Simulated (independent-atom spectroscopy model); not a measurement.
# Characterising YPH4O6 on paper

Ahead of a measurement on YPH4O6, estimate its attenuation of X-rays, its photoelectron survey, its electron mean free paths and its fluorescence spectrum.

The numbers are computed with independent-atom spectroscopy model (version 2): independent atoms, textbook formulas over atomic cross sections; no chemical shifts or fine structure; level and line energies, yields and scattering factors come from tables.

## 1. Composition and density

| Quantity | Value |
| --- | --- |
| formula | YPH4O6 |
| density | 3.063 g/cm³ (from a DFT-relaxed cell) |
| molar mass | 219.91 g/mol |
| atoms per volume | 100.7 per nm³ |

```tsv
element	atoms (%)	mass (%)
Y	8.3	40.4
P	8.3	14.1
H	33.3	1.8
O	50.0	43.7
```

## 2. Mass attenuation

Model: mass attenuation by the mixture rule over the Elam, Ravel and Sieber tables (photoabsorption, coherent and incoherent scattering); narrow-beam half-value layer.

Settings:

```json
{
  "elements": ["Y", "P", "H", "O"],
  "counts": [1, 1, 4, 6],
  "density": 3.063,
  "photon_energy": [1.68, 2.66, 19.1, 20, 30, 59.54, 80, 100, 122.1, 200]
}
```

Units: density in g/cm³, photon_energy in keV.

## 3. Core-level photoelectron peaks

Model: photoelectron survey: area = atoms x Dirac-Hartree-Slater cross section x dipole angular factor (unpolarised) x TPP-2M path with the stated gap; tabulated elemental binding energies, no chemical shifts, flat transmission; full shells over 14 eV, above 150 eV kinetic energy and 1 percent.

Settings:

```json
{
  "elements": ["Y", "P", "H", "O"],
  "counts": [1, 1, 4, 6],
  "density": 3.063,
  "photon_energy": 5414.7,
  "source_analyser_angle": 45,
  "valence_electrons": 48,
  "tpp_gap_parameter": 0.0
}
```

Units: density in g/cm³, photon_energy in eV, source_analyser_angle in degrees, tpp_gap_parameter in eV.

## 4. Electron mean free paths

Model: electron mean free paths: inelastic by TPP-2M with the stated gap parameter, elastic and transport from Dirac partial-wave cross sections of free atoms, attenuation length as the inelastic path times 1 - 0.738 albedo.

Settings:

```json
{
  "elements": ["Y", "P", "H", "O"],
  "counts": [1, 1, 4, 6],
  "density": 3.063,
  "electron_energy": [300.0, 500.0, 700.0, 1000.0, 1400.0, 2000.0, 2170.0, 7370.0],
  "valence_electrons": 48,
  "tpp_gap_parameter": 0.0
}
```

Units: density in g/cm³, electron_energy in eV, tpp_gap_parameter in eV.

## 5. X-ray fluorescence of a thick sample

Model: primary fluorescence of a thick sample under monochromatic X-rays (Sherman equation, cascade cross sections of xraylib); no secondary enhancement or detector response; lines over 1 keV and 0.3 percent, close pairs merged; depth is the 1/e depth of the way in and out.

Settings:

```json
{
  "elements": ["Y", "P", "H", "O"],
  "counts": [1, 1, 4, 6],
  "density": 3.063,
  "photon_energy": 17.479,
  "incidence_angle": 30,
  "take_off_angle": 60
}
```

Units: density in g/cm³, photon_energy in keV, incidence_angle in degrees, take_off_angle in degrees.

**Question.** What will these runs give? Wanted: strongest photoelectron peak; free-electron plasmon energy; strongest fluorescence line; depth of that line.

The runs gave:

| quantity | value |
| --- | --- |
| half-value layer at 1.680 and 200.0 keV | 0.00222 and 13.9 mm |
| strongest photoelectron peak | Y 2p3/2, 2080 eV |
| inelastic path at 1000 eV | 2.26 nm |
| attenuation length there | 2.01 nm |
| free-electron plasmon energy | 23.5 eV |
| strongest fluorescence line | Y Kα1+2, 14.93 keV |
| depth of that line | 34.3 μm |

**Reading.** Compton scattering overtakes photoabsorption between 122.1 and 200.0 keV. μ/ρ rises across an edge between 1.68 and 2.66 keV. In the survey the strongest is Y 2p3/2 at 2080 eV; Y gives 75 % of the summed signal with 8 % of the atoms. H shows nothing within the model's range and threshold. The 2s peaks of N, O and F are left out. The table's P 2p level lies about 5 eV above that of elemental phosphorus. At this photon energy non-dipole terms, left out here, change the areas. At 1000 eV, 95 % of a signal at normal exit comes from the top 6.0 nm (three attenuation lengths). Above that the inelastic path grows about as energy to the power 0.82. With the gap parameter at zero the paths are too short if the compound is an insulator. In the fluorescence the strongest is Y Kα1+2 at 14.93 keV; Y gives 100 % of the summed signal with 8 % of the atoms. P, H and O show nothing within the model's range and threshold. These are estimates from free-atom data; close to edges a real sample differs.
